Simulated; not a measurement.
# Ga2O3: Fe on a Ga site, part 2 of 4

What does an Fe on a Ga site cost in Ga2O3, and how do its neighbours move? It is set in a cell of 40 host atoms.

DFT PBE, scalar-relativistic, plane waves, PAW. Earlier steps stand in the parts before.

### 4 Variant: eigensolver.kind davidson

input.yaml reads:

```yaml
crystal:
  lattice:
    - [6.2270969509, -1.5416465331, 0.0062237377]
    - [6.2270969509, 1.5416465331, 0.0062237377]
    - [-1.3979837197, 0.0, 5.7089372637]
  atoms:
    - { symbol: Ga, position: [0.3414969633, 0.3414969633, 0.685823348] }
    - { symbol: Ga, position: [0.6585030367, 0.6585030367, 0.314176652] }
    - { symbol: Ga, position: [0.9100736975, 0.9100736975, 0.2052722653] }
    - { symbol: Ga, position: [0.0899263025, 0.0899263025, 0.7947277347] }
    - { symbol: O, position: [0.5039752966, 0.5039752966, 0.7433114551] }
    - { symbol: O, position: [0.4960247034, 0.4960247034, 0.2566885449] }
    - { symbol: O, position: [0.8263047162, 0.8263047162, 0.4356657563] }
    - { symbol: O, position: [0.1736952838, 0.1736952838, 0.5643342437] }
    - { symbol: O, position: [0.1635091314, 0.1635091314, 0.1092019207] }
    - { symbol: O, position: [0.8364908686, 0.8364908686, 0.8907980793] }
basis:
  ecutwfc: 420
kpoints:
  mp_grid: { grid: [10, 10, 6] }
hamiltonian:
  xc: pbe
scf:
  occupations: { method: gaussian, width: 0.02 }
  eigensolver: { kind: davidson }
output:
  forces: true
  eigenvalues: true
  stress: true
```

Started as:

```console
$ dft run input.yaml --threads 4 --pin off --max-ram 8192MiB --backend cpu --events-out ev --progress --plain --runs-dir out
```

Output:

```text
Warning: RAYON_NUM_THREADS=4 ignored (pool sized by the plan → 4); use --threads N
basis.fft_grid_basis auto: the FFT boxes are laid along the combinations [[1, -1, 0], [0, 1, 0], [0, 0, 1]] of the cell's own vectors, 3.083, 6.415 and 5.878 Å long. The dense box has 24×45×40 points. Along the cell's own vectors, as sized, it would have 45×45×40, 1.88 times as many. Of the 4 symmetry operations that the crystal satisfies within crystal.symmetry.tolerance (time reversal apart; of a slab, those that keep its plane) the dense box along the cell's own vectors carries 4, and the one as laid loses 2 of those. basis.fft_grid_basis: typed keeps the cell's own vectors: state it where this run's energies or levels are differenced outside the engine with another run's, or held beside a run that keeps those vectors.
Engine: dft, x86_64-unknown-linux-gnu
Pseudopotentials: kind: paw
Pseudopotential: Ga, paw, valence charge 13, recommended cutoff 420 eV (normal), Ga.paw
Pseudopotential: O, paw, valence charge 6, recommended cutoff 420 eV (normal), O.paw
Functional definition: PBE
  parameter kappa = 0.804
  parameter beta = 0.06672455060314922
  exchange = pbe_x(kappa = kappa, mu = beta*pi^2/3)
  correlation = pbe_c(beta = beta)
Crystal: 10 atoms, lattice volume = 109.638 Å³
Basis set: ecut = 420 eV, 2141 PW (Γ), FFT grids on a1−a2, a2, a3, exchange–correlation on 48×90×80 points (8 copies of the dense FFT grid, shifted against one another)
Bands: 54, of which v1, the nominal top of the filled ones, is band 44 counted from 1 (43 counted from 0)
Symmetry: 4 space group operations
Space group: C2/m (ITA 12), of the structure as read, at distance tolerance 4.8e-5 Å
k-points: 172 of 600
Non-local potential: Ga, projectors of the file, l = 0: 2, l = 1: 2, l = 2: 3, l = 3: 1
Non-local potential: O, projectors of the file, l = 0: 2, l = 1: 2, l = 2: 1
PAW form: soft (Blöchl's): semilocal exchange-correlation on the pseudo side does not see the compensation charge
PAW one-centre angular grid: Ga, 590 points (default); XC on 64 Gauss nodes
PAW one-centre angular grid: O, 110 points (default); XC on 64 Gauss nodes
Initial density: superposition of atomic densities (neutral atoms: chi_scale 0, normalization atom), corrected by the library's trained network
Initial wavefunctions: pseudopotential atomic-orbital guess
Functional: x = pbe(κ = 0.804, μ = 0.2195149727645171), c = pbe(β = 0.06672455060314922)
SCF iter   1: F=—  HF=-18540.116289 eV  |F-HF|=—  |Δ(HF+E_count)|=         —  Δρ=1.16e-3  dr2=5.06e-4  ethr=1.77e-3  ⟨swp⟩=9.9  Hψ=40833  notcnv=5
preconditioner: auto → Resta (q_TF=auto, 2.630 Å⁻¹)  ε∞=4.6  [insulator: Δε(μ)=2.012 eV  Ē_g=17.434 eV  σ=0.020 eV  W_gap=1.00  n_scr=34 (ndim 8)  ℏωp=33.3 eV  f_vac=0.020  D(μ)=0.00/eV (n_scr^D=0)  ε∞_Penn≈4.6]
SCF iter   2: F=—  HF=-18540.118568 eV  |F-HF|=—  |Δ(HF+E_count)|=   2.28e-3  Δρ=6.41e-4  dr2=1.94e-4  ethr=5.76e-7  ⟨swp⟩=6.3  Hψ=37061  notcnv=0  defer=165
SCF iter   3: F=—  HF=-18540.118949 eV  |F-HF|=—  |Δ(HF+E_count)|=   3.81e-4  Δρ=2.50e-4  dr2=4.20e-5  ethr=2.20e-7  ⟨swp⟩=3.0  Hψ=19304  notcnv=0
automatic band count: iteration 3 solves 50 bands in place of 54: the levels show a gap, and the empty bands left out lie too high to hold charge; the band table lists the bands solved (type scf.n_extra_bands for more)
SCF iter   4: F=—  HF=-18540.119128 eV  |F-HF|=—  |Δ(HF+E_count)|=   1.79e-4  Δρ=7.02e-5  dr2=4.53e-6  ethr=4.78e-8  ⟨swp⟩=3.0  Hψ=22862  notcnv=0
SCF iter   5: F=—  HF=-18540.119130 eV  |F-HF|=—  |Δ(HF+E_count)|=   2.43e-6  Δρ=2.96e-5  dr2=1.05e-6  ethr=5.15e-9  ⟨swp⟩=3.0  Hψ=17585  notcnv=0
SCF iter   6: F=—  HF=-18540.119131 eV  |F-HF|=—  |Δ(HF+E_count)|=   6.80e-7  Δρ=1.59e-5  dr2=1.83e-7  ethr=1.19e-9  ⟨swp⟩=3.0  Hψ=22920  notcnv=0
SCF iter   7: F=-18540.119131 eV  HF=-18540.119131 eV  |F-HF|=6.27e-9  |Δ(HF+E_count)|=   4.30e-8  Δρ=5.31e-6  dr2=2.10e-8  ethr=2.08e-10  ⟨swp⟩=4.0  Hψ=25521  notcnv=0
SCF 1 converged in 7 iterations: F = -18540.119131 eV  dr2 = 2.10e-8
  Residual-converged pass: ⟨swp⟩=2.8  Hψ=15169  notcnv=0  max |occ|·‖R‖ = 6.6e-6 eV (tolerance 6.7e-6 eV)  dr2=2.12e-8  dr2_onsite=6.94e-9  max |Δocc| = 0.0e0
SCF converged after 7 iterations
Free energy (F): -18540.119131 eV
Harris-Foulkes:  -18540.119131 eV  (|F-HF|=6.27e-9)
Internal energy: -18540.119131 eV  (E = F + TS)
E sigma→0 (E₀):  -18540.119131 eV
Fermi energy:    8.565100 eV
--- Per-component energies (eV) ---
  E_band       = -146.317978
  E_kinetic    = 1514.176627
  E_local      = -9271.240545  (includes V_loc(G=0)·N_el)
  E_nonlocal   = 2020.202218
  E_hartree    = 4150.810571
  E_xc         = -710.598068
  E_vxc        = -787.666610  (∫ρ·V_xc dr)
  E_paw        = -8942.043428  (= ΣΔE_a)
  E_vpaw       = -1923.430403  (= ΣTr[D̂ρ^β])
  E_aug_tail   = 0.014301  (compensation charges beyond the density's cutoff)
  E_ewald      = -7301.440808
  E_smearing   = -0.000000  (= −TS)
  E_closure    = 0.000000  (closes the sum)
  Σ components = -18540.119131   (vs F -18540.119131, Δ=0.00e0)
--- Forces (eV/Å), atoms counted from 1 ---
  atom   1  Ga     0.00082063    -0.00000000     0.00098949
  atom   2  Ga    -0.00082063     0.00000000    -0.00098949
  atom   3  Ga     0.00152369    -0.00000000     0.00015360
  atom   4  Ga    -0.00152369     0.00000000    -0.00015360
  atom   5  O      0.00080737    -0.00000000     0.00010833
  atom   6  O     -0.00080737     0.00000000    -0.00010833
  atom   7  O     -0.00043308    -0.00000000    -0.00053847
  atom   8  O      0.00043308     0.00000000     0.00053847
  atom   9  O      0.00024415    -0.00000000     0.00006460
  atom  10  O     -0.00024415     0.00000000    -0.00006460
  max |Σ_I F_I| component: 0.00e0 eV/Å
--- Stress (GPa, compression-positive) ---
        0.021189       0.000000      -0.000575
        0.000000       0.018983       0.000000
       -0.000578       0.000000       0.013860
  P = ⅓ Tr σ = 0.0180 GPa (0.180 kbar)
--- Band table (eV; the first three rows and the last of 172) ---
  k-point 0: bands = ["-11.0494", "-10.0014", "-9.9727", "-9.8698", "-9.4255", "-9.4235", "-5.4229", "-5.3942", "-5.3895", "-5.3321", "-5.2422", "-5.2420", "-5.2266", "-5.2261", "-5.1669", "-5.0611", "-5.0489", "-5.0456", "-5.0275", "-5.0132", "-5.0064", "-4.9692", "-4.9579", "-4.8425", "-4.7147", "-4.6450", "0.7458", "1.7811", "2.8639", "3.5613", "4.1807", "4.9775", "5.1097", "5.4225", "5.6418", "5.6991", "5.9657", "6.0136", "6.5847", "6.8621", "6.9026", "7.0932", "7.2733", "7.5382", "9.5708", "12.9338", "13.8526", "14.0266", "15.1165", "15.9732"]
[... 3 lines left out ...]
```

It took 47 s on 4 threads of AMD EPYC (Zen 3), shared host; peak memory 0.88 GiB.

```csv
run,ending,energy change,pressure (GPa),gap (eV),force (eV/Å),cycles,time
step 3,converged,0,0.0,2.01,0.00,-,5.5 min
variant,converged,0.0 meV/atom,0.0,2.01,0.00,7,47 s
```

The changed solver doesn't alter the result here (within 0.5 meV/atom).

### 5 Seeking the band edges of the host

input.yaml reads:

```yaml
crystal:
  lattice:
    - [6.2270969509, -1.5416465331, 0.0062237377]
    - [6.2270969509, 1.5416465331, 0.0062237377]
    - [-1.3979837197, 0.0, 5.7089372637]
  atoms:
    - { symbol: Ga, position: [0.3414969633, 0.3414969633, 0.685823348] }
    - { symbol: Ga, position: [0.6585030367, 0.6585030367, 0.314176652] }
    - { symbol: Ga, position: [0.9100736975, 0.9100736975, 0.2052722653] }
    - { symbol: Ga, position: [0.0899263025, 0.0899263025, 0.7947277347] }
    - { symbol: O, position: [0.5039752966, 0.5039752966, 0.7433114551] }
    - { symbol: O, position: [0.4960247034, 0.4960247034, 0.2566885449] }
    - { symbol: O, position: [0.8263047162, 0.8263047162, 0.4356657563] }
    - { symbol: O, position: [0.1736952838, 0.1736952838, 0.5643342437] }
    - { symbol: O, position: [0.1635091314, 0.1635091314, 0.1092019207] }
    - { symbol: O, position: [0.8364908686, 0.8364908686, 0.8907980793] }
basis:
  ecutwfc: 420
  xc_grid: 2
kpoints:
  mp_grid: { grid: [10, 10, 6] }
  band_path: { path: [VBM, CBM], npoints: 2 }
hamiltonian:
  xc: pbe
scf:
  occupations: { method: gaussian, width: 0.01 }
output:
  forces: true
  stress: true
  eigenvalues: true
```

Started as:

```console
$ dft run input.yaml --threads 4 --pin off --max-ram 8192MiB --backend cpu --events-out ev --progress --plain --runs-dir out
```

Output, cut to the lines that bear on the results:

```text
Warning: RAYON_NUM_THREADS=4 ignored (pool sized by the plan → 4); use --threads N
[...]
Pseudopotentials: kind: paw
Pseudopotential: Ga, paw, valence charge 13, recommended cutoff 420 eV (normal), Ga.paw
Pseudopotential: O, paw, valence charge 6, recommended cutoff 420 eV (normal), O.paw
Functional definition: PBE
[...]
Crystal: 10 atoms, lattice volume = 109.638 Å³
[...]
  atom   5  O      0.00080937    -0.00000000     0.00010626
  atom   6  O     -0.00080937     0.00000000    -0.00010626
  atom   7  O     -0.00043792    -0.00000000    -0.00052733
  atom   8  O      0.00043792     0.00000000     0.00052733
[...]
--- Stress (GPa, compression-positive) ---
        0.021394       0.000000      -0.000580
        0.000000       0.019097       0.000000
       -0.000583       0.000000       0.013981
  P = ⅓ Tr σ = 0.0182 GPa (0.182 kbar)
--- Band table (eV; the first three rows and the last of 172) ---
[...]
```

Wall time 99 s (4 threads of AMD EPYC (Zen 3), shared host); peak memory 0.96 GiB.

Valence top (0.448, -0.458, -0.500), conduction bottom (0.000, 0.000, 0.000) in fractional k; the gap is 2.009 eV.

### 6 Dielectric tensors of the host

input.yaml: that of step 5 with these lines changed.

```diff
@@ -18,6 +18,4 @@
   ecutwfc: 420
-  xc_grid: 2
 kpoints:
-  mp_grid: { grid: [10, 10, 6] }
-  band_path: { path: [VBM, CBM], npoints: 2 }
+  mp_grid: { grid: [8, 8, 4] }
 hamiltonian:
@@ -25,6 +23,7 @@
 scf:
-  occupations: { method: gaussian, width: 0.01 }
-output:
-  forces: true
-  stress: true
-  eigenvalues: true
+  occupations: { method: fixed }
+output: {}
+phonons:
+  method: dfpt
+  dielectric: true
+  rigid_motions: translations
```

Started as:

```console
$ dft run input.yaml --threads 4 --pin off --max-ram 8192MiB --backend cpu --events-out ev --progress --plain --runs-dir out
```

Output:

```text
Warning: RAYON_NUM_THREADS=4 ignored (pool sized by the plan → 4); use --threads N
Engine: dft, x86_64-unknown-linux-gnu
Pseudopotentials: kind: paw
Pseudopotential: Ga, paw, valence charge 13, recommended cutoff 420 eV (normal), Ga.paw
Pseudopotential: O, paw, valence charge 6, recommended cutoff 420 eV (normal), O.paw
Functional definition: PBE
  parameter kappa = 0.804
  parameter beta = 0.06672455060314922
  exchange = pbe_x(kappa = kappa, mu = beta*pi^2/3)
  correlation = pbe_c(beta = beta)
Crystal: 10 atoms, lattice volume = 109.638 Å³
Basis set: ecut = 420 eV, 2141 PW (Γ), exchange–correlation on 90×90×80 points (8 copies of the dense FFT grid, shifted against one another)
Bands: 54, of which v1, the nominal top of the filled ones, is band 44 counted from 1 (43 counted from 0)
Symmetry: 4 space group operations
k-points: 132 of 256 (irreducible under 1 space group operation, time reversal used)
Non-local potential: Ga, projectors of the file, l = 0: 2, l = 1: 2, l = 2: 3, l = 3: 1
Non-local potential: O, projectors of the file, l = 0: 2, l = 1: 2, l = 2: 1
PAW form: soft (Blöchl's): semilocal exchange-correlation on the pseudo side does not see the compensation charge
PAW one-centre angular grid: Ga, 590 points (default); XC on 64 Gauss nodes
PAW one-centre angular grid: O, 110 points (default); XC on 64 Gauss nodes
Initial density: superposition of atomic densities (neutral atoms: chi_scale 0, normalization atom), corrected by the library's trained network
Initial wavefunctions: pseudopotential atomic-orbital guess
Functional: x = pbe(κ = 0.804, μ = 0.2195149727645171), c = pbe(β = 0.06672455060314922)
SCF iter   1: F=—  HF=-18540.117239 eV  |F-HF|=—  |Δ(HF+E_count)|=         —  Δρ=1.12e-3  dr2=4.81e-4  ethr=1.77e-3  ⟨swp⟩=4.9  Hψ=22227  notcnv=0  defer=1038
preconditioner: auto → Resta (q_TF=auto, 2.630 Å⁻¹)  ε∞=4.6  [insulator: Δε(μ)=2.017 eV  Ē_g=17.437 eV  n_scr=34 (ndim 8)  ℏωp=33.3 eV  f_vac=0.021  ε∞_Penn≈4.6]
SCF iter   2: F=—  HF=-18540.118468 eV  |F-HF|=—  |Δ(HF+E_count)|=   1.23e-3  Δρ=6.02e-4  dr2=1.57e-4  ethr=5.47e-7  ⟨swp⟩=2.6  Hψ=14727  notcnv=0  defer=1056
SCF iter   3: F=—  HF=-18540.118911 eV  |F-HF|=—  |Δ(HF+E_count)|=   4.43e-4  Δρ=2.32e-4  dr2=4.54e-5  ethr=1.79e-7  ⟨swp⟩=2.0  Hψ=12636  notcnv=0  defer=1055
SCF iter   4: F=—  HF=-18540.118906 eV  |F-HF|=—  |Δ(HF+E_count)|=   4.07e-6  Δρ=6.09e-5  dr2=3.73e-6  ethr=5.16e-8  ⟨swp⟩=2.0  Hψ=11909  notcnv=0  defer=616
SCF iter   5: F=—  HF=-18540.118838 eV  |F-HF|=—  |Δ(HF+E_count)|=   6.89e-5  Δρ=2.59e-5  dr2=8.25e-7  ethr=4.23e-9  ⟨swp⟩=2.0  Hψ=8904  notcnv=0  defer=571
SCF iter   6: F=—  HF=-18540.118838 eV  |F-HF|=—  |Δ(HF+E_count)|=   4.69e-7  Δρ=1.67e-5  dr2=2.19e-7  ethr=9.37e-10  ⟨swp⟩=2.0  Hψ=12378  notcnv=0  defer=572
SCF iter   7: F=—  HF=-18540.118838 eV  |F-HF|=—  |Δ(HF+E_count)|=   2.13e-9  Δρ=4.03e-6  dr2=1.14e-8  ethr=2.49e-10  ⟨swp⟩=2.0  Hψ=12059  notcnv=0  defer=572
SCF iter   8: F=—  HF=-18540.118838 eV  |F-HF|=—  |Δ(HF+E_count)|=   1.39e-8  Δρ=1.36e-6  dr2=1.51e-9  ethr=1.30e-11  ⟨swp⟩=2.0  Hψ=12316  notcnv=0  defer=572
SCF iter   9: F=—  HF=-18540.118838 eV  |F-HF|=—  |Δ(HF+E_count)|=  6.40e-10  Δρ=4.13e-7  dr2=1.70e-10  ethr=1.72e-12  ⟨swp⟩=2.0  Hψ=12171  notcnv=0  defer=572
SCF iter  10: F=-18540.118838 eV  HF=-18540.118838 eV  |F-HF|=1.82e-11  |Δ(HF+E_count)|=  6.91e-11  Δρ=9.93e-8  dr2=1.19e-11  ethr=1.00e-12  ⟨swp⟩=12.5  Hψ=41179  notcnv=0
SCF 1 converged in 10 iterations: F = -18540.118838 eV  dr2 = 1.19e-11
NSCF: frozen V_eff on 3 k-points
DFPT response loops at Γ: preconditioner auto → Resta (q_TF=auto, 2.630 Å⁻¹)  ε∞=5.5 (no band partly filled); β = 1.00, the filter's whole step (`scf.mixing.beta` (0.50) is not read by the response loops at its default; to damp them type it under 1.00, their step now; it binds the ground state too); Broyden in place of MSR1
```

It took 10 min on 4 threads of AMD EPYC (Zen 3), shared host.

Time ran out before the run ended; nothing from it is used below.

### 7 Reference: the perfect crystal in the supercell

input.yaml reads:

```yaml
crystal:
  lattice:
    - [4.8291132312, -1.5416465331, 5.7151610014]
    - [6.2270969509, 4.6249395994, 0.0062237377]
    - [-1.3979837197, 6.1665861326, 5.7089372637]
  atoms:
    - { symbol: Ga, position: [0.8490343965, 0.8339595301, 0.8367889515] }
    - { symbol: Ga, position: [0.0990343965, 0.5839595301, 0.5867889515] }
    - { symbol: Ga, position: [0.5990343965, 0.0839595301, 0.0867889515] }
    - { symbol: Ga, position: [0.3490343965, 0.3339595301, 0.3367889515] }
    - { symbol: Ga, position: [0.9009656035, 0.4160404699, 0.4132110485] }
    - { symbol: Ga, position: [0.1509656035, 0.1660404699, 0.1632110485] }
    - { symbol: Ga, position: [0.6509656035, 0.6660404699, 0.6632110485] }
    - { symbol: Ga, position: [0.4009656035, 0.9160404699, 0.9132110485] }
    - { symbol: Ga, position: [0.0351914058, 0.7849559893, 0.1700808595] }
    - { symbol: Ga, position: [0.2851914058, 0.5349559893, 0.9200808595] }
    - { symbol: Ga, position: [0.7851914058, 0.0349559893, 0.4200808595] }
    - { symbol: Ga, position: [0.5351914058, 0.2849559893, 0.6700808595] }
    - { symbol: Ga, position: [0.7148085942, 0.4650440107, 0.0799191405] }
    - { symbol: Ga, position: [0.9648085942, 0.2150440107, 0.8299191405] }
    - { symbol: Ga, position: [0.4648085942, 0.7150440107, 0.3299191405] }
    - { symbol: Ga, position: [0.2148085942, 0.9650440107, 0.5799191405] }
    - { symbol: O, position: [0.9996371999, 0.0083133932, 0.7436742551] }
    - { symbol: O, position: [0.2496371999, 0.7583133932, 0.4936742551] }
    - { symbol: O, position: [0.7496371999, 0.2583133932, 0.9936742551] }
    - { symbol: O, position: [0.4996371999, 0.5083133932, 0.2436742551] }
    - { symbol: O, position: [0.7503628001, 0.2416866068, 0.5063257449] }
    - { symbol: O, position: [0.0003628001, 0.9916866068, 0.2563257449] }
    - { symbol: O, position: [0.5003628001, 0.4916866068, 0.7563257449] }
    - { symbol: O, position: [0.2503628001, 0.7416866068, 0.0063257449] }
    - { symbol: O, position: [0.0875614153, 0.5650480171, 0.348104341] }
    - { symbol: O, position: [0.3375614153, 0.3150480171, 0.098104341] }
    - { symbol: O, position: [0.8375614153, 0.8150480171, 0.598104341] }
    - { symbol: O, position: [0.5875614153, 0.0650480171, 0.848104341] }
    - { symbol: O, position: [0.6624385847, 0.6849519829, 0.901895659] }
    - { symbol: O, position: [0.9124385847, 0.4349519829, 0.651895659] }
    - { symbol: O, position: [0.4124385847, 0.9349519829, 0.151895659] }
    - { symbol: O, position: [0.1624385847, 0.1849519829, 0.401895659] }
    - { symbol: O, position: [0.4272328089, 0.8997854539, 0.6819691118] }
    - { symbol: O, position: [0.6772328089, 0.6497854539, 0.4319691118] }
    - { symbol: O, position: [0.1772328089, 0.1497854539, 0.9319691118] }
    - { symbol: O, position: [0.9272328089, 0.3997854539, 0.1819691118] }
    - { symbol: O, position: [0.3227671911, 0.3502145461, 0.5680308882] }
    - { symbol: O, position: [0.5727671911, 0.1002145461, 0.3180308882] }
    - { symbol: O, position: [0.0727671911, 0.6002145461, 0.8180308882] }
    - { symbol: O, position: [0.8227671911, 0.8502145461, 0.0680308882] }
basis:
  ecutwfc: 420
  xc_grid: 2
kpoints:
  mp_grid: { grid: [1, 1, 1], shift: [0.0, 0.0, 0.0] }
hamiltonian:
  xc: pbe
scf:
  occupations: { method: gaussian, width: 0.01 }
output:
  forces: true
  stress: true
  eigenvalues: true
```

Started as:

```console
$ dft run input.yaml --threads 4 --pin off --max-ram 8192MiB --backend cpu --events-out ev --progress --plain --runs-dir out
```

Output, cut to the lines that bear on the results:

```text
Warning: RAYON_NUM_THREADS=4 ignored (pool sized by the plan → 4); use --threads N
[...]
Pseudopotentials: kind: paw
Pseudopotential: Ga, paw, valence charge 13, recommended cutoff 420 eV (normal), Ga.paw
Pseudopotential: O, paw, valence charge 6, recommended cutoff 420 eV (normal), O.paw
Functional definition: PBE
[...]
Crystal: 40 atoms, lattice volume = 438.553 Å³
[...]
  atom   4  Ga    -0.00127953    -0.00105766     0.00408942
  atom   5  Ga     0.00127953     0.00105766    -0.00408942
  atom   6  Ga     0.00127953     0.00105766    -0.00408942
  atom   7  Ga     0.00127953     0.00105766    -0.00408942
  atom   8  Ga     0.00127953     0.00105766    -0.00408942
[...]
--- Stress (GPa, compression-positive) ---
       -0.830707      -0.194115      -0.289932
       -0.194115      -0.659289      -0.330949
       -0.289932      -0.330949      -0.611529
  P = ⅓ Tr σ = -0.7005 GPa (-7.005 kbar)
--- Band table (eV) ---
[...]
```

Wall time 19 s (4 threads of AMD EPYC (Zen 3), shared host); peak memory 0.64 GiB.

The supercell's rows, in vectors of the relaxed cell: 1 0 1; -1 2 0; -2 2 1.

### 8 The defect cell

The atom at (0.849, 0.834, 0.837) of the supercell is replaced. A small random displacement (spread 0.06 Å) lets the symmetry of the site break. Its neighbours are 3 O at 1.97 Å, 1 O at 2.04 Å, 2 O at 2.11 Å.

[end of part 2 of 4]
